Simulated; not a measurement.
# SnO: a shear that moves c along a, part 2 of 3

A series on SnO: a shear that moves c along a, +0 to +12 %; the cell is held and the atoms relax. Wanted: energy, stress and any gap along the series.

DFT r2SCAN, scalar-relativistic, plane waves, PAW. The steps go on from the part before.

**5. Seeking the band edges**

input.yaml reads:

```yaml
crystal:
  lattice:
    - [3.8078423175, 0.0, 0.0]
    - [0.0, 3.8078423175, 0.0]
    - [0.0, 0.0, 4.936126341]
  atoms:
    - { symbol: Sn, position: [0.0, 0.5, 0.232392164] }
    - { symbol: Sn, position: [0.5, 0.0, 0.767607836] }
    - { symbol: O, position: [0.5, 0.5, 0.0] }
    - { symbol: O, position: [0.0, 0.0, 0.0] }
basis:
  ecutwfc: 500
kpoints:
  mp_grid: { grid: [10, 10, 8] }
  band_path: { path: [VBM, CBM], npoints: 2 }
hamiltonian:
  xc: r2scan
scf:
  occupations: { method: gaussian, width: 0.01 }
output:
  forces: true
  stress: true
  eigenvalues: true
checkpoint:
  read: start.run
  write: ck
  compress: false
  write_wavefunctions: false
  write_every: 100000
```

Launch:

```sh
dft run input.yaml --threads 1 --pin off --max-ram 2560MiB --backend cpu --events-out ev --progress --plain --runs-dir out
```

What it wrote, cut to the lines that bear on the results:

```text
[...]
SCF converged after 2 iterations
Free energy (F): -13214.692270 eV
[...]
E sigma→0 (E₀):  -13214.692270 eV
Fermi energy:    9.835307 eV
[...]
--- Forces (eV/Å), atoms counted from 1 ---
  atom   1  Sn     0.00000000     0.00000000    -0.00027342
  atom   2  Sn     0.00000000     0.00000000     0.00027342
  atom   3  O      0.00000000     0.00000000     0.00000000
  atom   4  O      0.00000000     0.00000000    -0.00000000
[...]
--- Stress (GPa, compression-positive) ---
        0.000052       0.000000       0.000000
        0.000000       0.000052       0.000000
        0.000000       0.000000       0.010150
  P = ⅓ Tr σ = 0.0034 GPa (0.034 kbar)
--- Band table (eV; the first three rows and the last of 105) ---
[... band rows left out ...]
[...]
```

Wall time 24 s (1 thread of Intel Xeon Platinum 8375C at 2.90GHz (Ice Lake), shared host); peak memory 0.64 GiB.

start.run is the saved state of the run that this one goes on from.

The edges found: valence top at (0.000, 0.000, 0.000), conduction bottom at (0.500, 0.500, 0.000), gap 0.363 eV.

**6. At +2.0 %**

input.yaml: that of step 5 with these lines changed.

```diff
@@ -4,3 +4,3 @@
     - [0.0, 3.8078423175, 0.0]
-    - [0.0, 0.0, 4.936126341]
+    - [0.0987225268, 0.0, 4.936126341]
   atoms:
@@ -14,3 +14,2 @@
   mp_grid: { grid: [10, 10, 8] }
-  band_path: { path: [VBM, CBM], npoints: 2 }
 hamiltonian:
@@ -23,7 +22,5 @@
   eigenvalues: true
-checkpoint:
-  read: start.run
-  write: ck
-  compress: false
-  write_wavefunctions: false
-  write_every: 100000
+relax:
+  adjacent_minimum: "off"
+  f_tol: 0.008
+  max_steps: 40
```

Launch:

```sh
dft run input.yaml --threads 1 --pin off --max-ram 2560MiB --backend cpu --events-out ev --progress --plain --runs-dir out
```

What it wrote, cut to the lines that bear on the results:

```text
Warning: output.stress: scf.convergence.dr2_threshold = 6.4e-8 eV (the default of a walk held to its f_tol) is looser than the 4e-10 eV advised for a printed stress (1e-10 eV for each atom of the cell: 4). What an SCF threshold leaves in a stress goes as its square root, and in the free [...]
Warning: RAYON_NUM_THREADS=1 ignored (pool sized by the plan → 1); use --threads N
[...]
Pseudopotentials: kind: paw
Pseudopotential: Sn, paw, valence charge 14, recommended cutoff 500 eV (meta_gga), Sn.paw
Pseudopotential: O, paw, valence charge 6, recommended cutoff 500 eV (meta_gga), O.paw
[...]
  P = ⅓ Tr σ = 0.0241 GPa (0.241 kbar)
--- Band table (eV; the first three rows and the last of 252) ---
[... band rows left out ...]
[...]
--- Relaxed structure (9 steps of the walk, 7 accepted, 0 SCFs on fresh bases) ---
  F+E_penalty+E_count = -13214.68993940 eV   max|allowed force component| = 1.983e-4 eV/Å
  atoms:
    - { symbol: Sn, position: [-0.004999011792336999, 0.5000000000000001, 0.23237063764257096] }
    - { symbol: Sn, position: [0.504999011792337, -6.1960952253295474e-21, 0.7676293623574292] }
    - { symbol: O, position: [0.5007838500754624, 0.5000000000000001, 2.2506519357513153e-5] }
    - { symbol: O, position: [-0.000783850075462289, 6.478222689989301e-21, -2.250651935751315e-5] }
```

Wall time 6.6 min (1 thread of Intel Xeon Platinum 8375C at 2.90GHz (Ice Lake), shared host); peak memory 0.87 GiB.

Relaxation path:

```
step  energy from step 1 (eV/cell)  largest force component (eV/Å)
   1                        0.0000                          0.1141
   2                       -0.0013                          0.0987
   3                       -0.0020                          0.0636
   4                       -0.0020                          0.0886
   5                       -0.0020                          0.0634
   6                       -0.0020                          0.0886
   7                       -0.0023                          0.0254
   8                       -0.0024                          0.0002
   9                       -0.0024                          0.0002
```

Step 1 is the start. Steps 4, 6 were tried and not accepted.

The cell is held at each strain. Atoms start from the nearest strain of the same sign that is done.

**7. The gap over the whole zone at +2.0 %**

input.yaml reads:

```yaml
crystal:
  lattice:
    - [3.8078423175, 0.0, 0.0]
    - [0.0, 3.8078423175, 0.0]
    - [0.0987225268, 0.0, 4.936126341]
  atoms:
    - { symbol: Sn, position: [-0.0049990118, 0.5, 0.2323706376] }
    - { symbol: Sn, position: [0.5049990118, 0.0, 0.7676293624] }
    - { symbol: O, position: [0.5007838501, 0.5, 2.25065e-05] }
    - { symbol: O, position: [-0.0007838501, 0.0, -2.25065e-05] }
basis:
  ecutwfc: 500
kpoints:
  mp_grid: { grid: [10, 10, 8] }
  band_path: { path: [VBM, CBM], npoints: 2 }
hamiltonian:
  xc: r2scan
scf:
  occupations: { method: gaussian, width: 0.01 }
output:
  forces: true
  stress: true
  eigenvalues: true
checkpoint:
  read: start.run
  write: ck
  compress: false
  write_wavefunctions: false
  write_every: 100000
```

Launch:

```sh
dft run input.yaml --threads 1 --pin off --max-ram 2560MiB --backend cpu --events-out ev --progress --plain --runs-dir out
```

What it wrote, cut to the lines that bear on the results:

```text
[...]
SCF converged after 2 iterations
Free energy (F): -13214.689939 eV
[...]
E sigma→0 (E₀):  -13214.689939 eV
Fermi energy:    9.840323 eV
[...]
--- Forces (eV/Å), atoms counted from 1 ---
  atom   1  Sn     0.00003983     0.00000000    -0.00009831
  atom   2  Sn    -0.00003983    -0.00000000     0.00009831
  atom   3  O     -0.00009144    -0.00000000    -0.00019910
  atom   4  O      0.00009144     0.00000000     0.00019910
[...]
--- Stress (GPa, compression-positive) ---
        0.013317       0.000000      -0.521626
        0.000000       0.020803       0.000000
       -0.521626       0.000000       0.038287
  P = ⅓ Tr σ = 0.0241 GPa (0.241 kbar)
--- Band table (eV; the first three rows and the last of 252) ---
[... band rows left out ...]
[...]
```

Wall time 60 s (1 thread of Intel Xeon Platinum 8375C at 2.90GHz (Ice Lake), shared host); peak memory 0.84 GiB.

The edges found: valence top at (0.000, 0.000, 0.000), conduction bottom at (-0.500, 0.487, 0.000), gap 0.362 eV.

**8. The cell strained by +4.0 %**

input.yaml: that of step 7 with these lines changed.

```diff
@@ -4,3 +4,3 @@
     - [0.0, 3.8078423175, 0.0]
-    - [0.0987225268, 0.0, 4.936126341]
+    - [0.1974450536, 0.0, 4.936126341]
   atoms:
@@ -14,3 +14,2 @@
   mp_grid: { grid: [10, 10, 8] }
-  band_path: { path: [VBM, CBM], npoints: 2 }
 hamiltonian:
@@ -23,7 +22,5 @@
   eigenvalues: true
-checkpoint:
-  read: start.run
-  write: ck
-  compress: false
-  write_wavefunctions: false
-  write_every: 100000
+relax:
+  adjacent_minimum: "off"
+  f_tol: 0.008
+  max_steps: 40
```

Launch:

```sh
dft run input.yaml --threads 1 --pin off --max-ram 2560MiB --backend cpu --events-out ev --progress --plain --runs-dir out
```

What it wrote, cut to the lines that bear on the results:

```text
Warning: output.stress: scf.convergence.dr2_threshold = 6.4e-8 eV (the default of a walk held to its f_tol) is looser than the 4e-10 eV advised for a printed stress (1e-10 eV for each atom of the cell: 4). What an SCF threshold leaves in a stress goes as its square root, and in the free [...]
Warning: RAYON_NUM_THREADS=1 ignored (pool sized by the plan → 1); use --threads N
[...]
Pseudopotentials: kind: paw
Pseudopotential: Sn, paw, valence charge 14, recommended cutoff 500 eV (meta_gga), Sn.paw
Pseudopotential: O, paw, valence charge 6, recommended cutoff 500 eV (meta_gga), O.paw
[...]
  P = ⅓ Tr σ = 0.0866 GPa (0.866 kbar)
--- Band table (eV; the first three rows and the last of 252) ---
[... band rows left out ...]
[...]
--- Relaxed structure (6 steps of the walk, 6 accepted, 0 SCFs on fresh bases) ---
  F+E_penalty+E_count = -13214.68294933 eV   max|allowed force component| = 3.021e-4 eV/Å
  atoms:
    - { symbol: Sn, position: [-0.009980656980349218, 0.5000000000000001, 0.23230705178992062] }
    - { symbol: Sn, position: [0.5099806569803493, -1.830238745826546e-20, 0.7676929482100796] }
    - { symbol: O, position: [0.5015582126074557, 0.5000000000000001, 6.67883437876312e-5] }
    - { symbol: O, position: [-0.0015582126074555906, 1.2745979981299741e-20, -6.678834378763119e-5] }
```

It took 4.4 min on 1 thread of Intel Xeon Platinum 8375C at 2.90GHz (Ice Lake), shared host; peak memory 0.87 GiB.

Step by step:

```
step  energy from step 1 (eV/cell)  largest force component (eV/Å)
   1                        0.0000                          0.1141
   2                       -0.0013                          0.0986
   3                       -0.0020                          0.0636
   4                       -0.0020                          0.0791
   5                       -0.0023                          0.0264
   6                       -0.0024                          0.0003
```

Step 1 is the start.

**9. The gap over the whole zone at +4.0 %**

input.yaml reads:

```yaml
crystal:
  lattice:
    - [3.8078423175, 0.0, 0.0]
    - [0.0, 3.8078423175, 0.0]
    - [0.1974450536, 0.0, 4.936126341]
  atoms:
    - { symbol: Sn, position: [-0.009980657, 0.5, 0.2323070518] }
    - { symbol: Sn, position: [0.509980657, 0.0, 0.7676929482] }
    - { symbol: O, position: [0.5015582126, 0.5, 6.67883e-05] }
    - { symbol: O, position: [-0.0015582126, 0.0, -6.67883e-05] }
basis:
  ecutwfc: 500
kpoints:
  mp_grid: { grid: [10, 10, 8] }
  band_path: { path: [VBM, CBM], npoints: 2 }
hamiltonian:
  xc: r2scan
scf:
  occupations: { method: gaussian, width: 0.01 }
output:
  forces: true
  stress: true
  eigenvalues: true
checkpoint:
  read: start.run
  write: ck
  compress: false
  write_wavefunctions: false
  write_every: 100000
```

Launch:

```sh
dft run input.yaml --threads 1 --pin off --max-ram 2560MiB --backend cpu --events-out ev --progress --plain --runs-dir out
```

What it wrote, cut to the lines that bear on the results:

```text
Warning: RAYON_NUM_THREADS=1 ignored (pool sized by the plan → 1); use --threads N
[...]
Pseudopotentials: kind: paw
Pseudopotential: Sn, paw, valence charge 14, recommended cutoff 500 eV (meta_gga), Sn.paw
Pseudopotential: O, paw, valence charge 6, recommended cutoff 500 eV (meta_gga), O.paw
Functional definition: r2SCAN
[...]
Crystal: 4 atoms, lattice volume = 71.572 Å³
[...]
  atom   1  Sn    -0.00018805     0.00000000     0.00031172
  atom   2  Sn     0.00018805    -0.00000000    -0.00031172
  atom   3  O      0.00029194    -0.00000000     0.00000102
  atom   4  O     -0.00029194     0.00000000    -0.00000102
[...]
--- Stress (GPa, compression-positive) ---
        0.049576       0.000000      -1.043415
        0.000000       0.086478       0.000000
       -1.043416       0.000000       0.123601
  P = ⅓ Tr σ = 0.0866 GPa (0.866 kbar)
--- Band table (eV; the first three rows and the last of 252) ---
[... band rows left out ...]
[...]
```

Wall time 61 s (1 thread of Intel Xeon Platinum 8375C at 2.90GHz (Ice Lake), shared host); peak memory 0.84 GiB.

bands.tsv puts the valence top at k = (0.000, 0.000, 0.000) and the conduction bottom at (-0.500, 0.474, 0.000) (fractions of the reciprocal vectors), 0.360 eV apart.

**10. At +6.0 %**

input.yaml: that of step 9 with these lines changed.

```diff
@@ -4,3 +4,3 @@
     - [0.0, 3.8078423175, 0.0]
-    - [0.1974450536, 0.0, 4.936126341]
+    - [0.2961675805, 0.0, 4.936126341]
   atoms:
@@ -14,3 +14,2 @@
   mp_grid: { grid: [10, 10, 8] }
-  band_path: { path: [VBM, CBM], npoints: 2 }
 hamiltonian:
@@ -23,7 +22,5 @@
   eigenvalues: true
-checkpoint:
-  read: start.run
-  write: ck
-  compress: false
-  write_wavefunctions: false
-  write_every: 100000
+relax:
+  adjacent_minimum: "off"
+  f_tol: 0.008
+  max_steps: 40
```

Launch:

```sh
dft run input.yaml --threads 1 --pin off --max-ram 2560MiB --backend cpu --events-out ev --progress --plain --runs-dir out
```

What it wrote, cut to the lines that bear on the results:

```text
Warning: output.stress: scf.convergence.dr2_threshold = 6.4e-8 eV (the default of a walk held to its f_tol) is looser than the 4e-10 eV advised for a printed stress (1e-10 eV for each atom of the cell: 4). What an SCF threshold leaves in a stress goes as its square root, and in the free [...]
Warning: RAYON_NUM_THREADS=1 ignored (pool sized by the plan → 1); use --threads N
[...]
Pseudopotentials: kind: paw
Pseudopotential: Sn, paw, valence charge 14, recommended cutoff 500 eV (meta_gga), Sn.paw
Pseudopotential: O, paw, valence charge 6, recommended cutoff 500 eV (meta_gga), O.paw
[...]
       -1.559929       0.000000       0.261887
  P = ⅓ Tr σ = 0.1877 GPa (1.877 kbar)
--- Band table (eV; the first three rows and the last of 252) ---
[... band rows left out ...]
[...]
--- Relaxed structure (7 steps of the walk, 7 accepted, 0 SCFs on fresh bases) ---
  F+E_penalty+E_count = -13214.67132543 eV   max|allowed force component| = 2.760e-4 eV/Å
  atoms:
    - { symbol: Sn, position: [-0.014968909361589762, 0.5000000000000001, 0.23221058194444413] }
    - { symbol: Sn, position: [0.5149689093615897, 0.0, 0.767789418055556] }
    - { symbol: O, position: [0.5023360901411403, 0.5000000000000001, 0.0001494897292263213] }
    - { symbol: O, position: [-0.0023360901411402187, 0.0, -0.0001494897292263212] }
```

Wall time 5 min (1 thread of Intel Xeon Platinum 8375C at 2.90GHz (Ice Lake), shared host); peak memory 0.87 GiB.

Relaxation path:

```csv
step,energy from step 1 (eV/cell),largest force component (eV/Å)
1,0.0000,0.1145
2,-0.0013,0.0984
3,-0.0021,0.0601
4,-0.0022,0.0638
5,-0.0023,0.0288
6,-0.0024,0.0003
7,-0.0024,0.0003
```

Step 1 is the start.

**11. The gap over the whole zone at +6.0 %**

input.yaml reads:

```yaml
crystal:
  lattice:
    - [3.8078423175, 0.0, 0.0]
    - [0.0, 3.8078423175, 0.0]
    - [0.2961675805, 0.0, 4.936126341]
  atoms:
    - { symbol: Sn, position: [-0.0149689094, 0.5, 0.2322105819] }
    - { symbol: Sn, position: [0.5149689094, 0.0, 0.7677894181] }
    - { symbol: O, position: [0.5023360901, 0.5, 0.0001494897] }
    - { symbol: O, position: [-0.0023360901, 0.0, -0.0001494897] }
basis:
  ecutwfc: 500
kpoints:
  mp_grid: { grid: [10, 10, 8] }
  band_path: { path: [VBM, CBM], npoints: 2 }
hamiltonian:
  xc: r2scan
scf:
  occupations: { method: gaussian, width: 0.01 }
output:
  forces: true
  stress: true
  eigenvalues: true
checkpoint:
  read: start.run
  write: ck
  compress: false
  write_wavefunctions: false
  write_every: 100000
```

Launch:

```sh
dft run input.yaml --threads 1 --pin off --max-ram 2560MiB --backend cpu --events-out ev --progress --plain --runs-dir out
```

What it wrote, cut to the lines that bear on the results:

```text
[...]
SCF converged after 2 iterations
Free energy (F): -13214.671325 eV
[...]
E sigma→0 (E₀):  -13214.671325 eV
Fermi energy:    9.879422 eV
[...]
--- Forces (eV/Å), atoms counted from 1 ---
  atom   1  Sn    -0.00002642     0.00000000    -0.00001745
  atom   2  Sn     0.00002642     0.00000000     0.00001745
  atom   3  O      0.00026023     0.00000000    -0.00004987
  atom   4  O     -0.00026023     0.00000000     0.00004987
[...]
--- Stress (GPa, compression-positive) ---
        0.108374       0.000000      -1.559901
        0.000000       0.192758       0.000000
       -1.559901       0.000000       0.261879
  P = ⅓ Tr σ = 0.1877 GPa (1.877 kbar)
--- Band table (eV; the first three rows and the last of 252) ---
[... band rows left out ...]
[...]
```

It took 72 s on 1 thread of Intel Xeon Platinum 8375C at 2.90GHz (Ice Lake), shared host; peak memory 0.84 GiB.

bands.tsv puts the valence top at k = (0.000, 0.000, 0.000) and the conduction bottom at (-0.500, 0.464, 0.000) (fractions of the reciprocal vectors), 0.357 eV apart.

(Continued in part 3 of 3.)
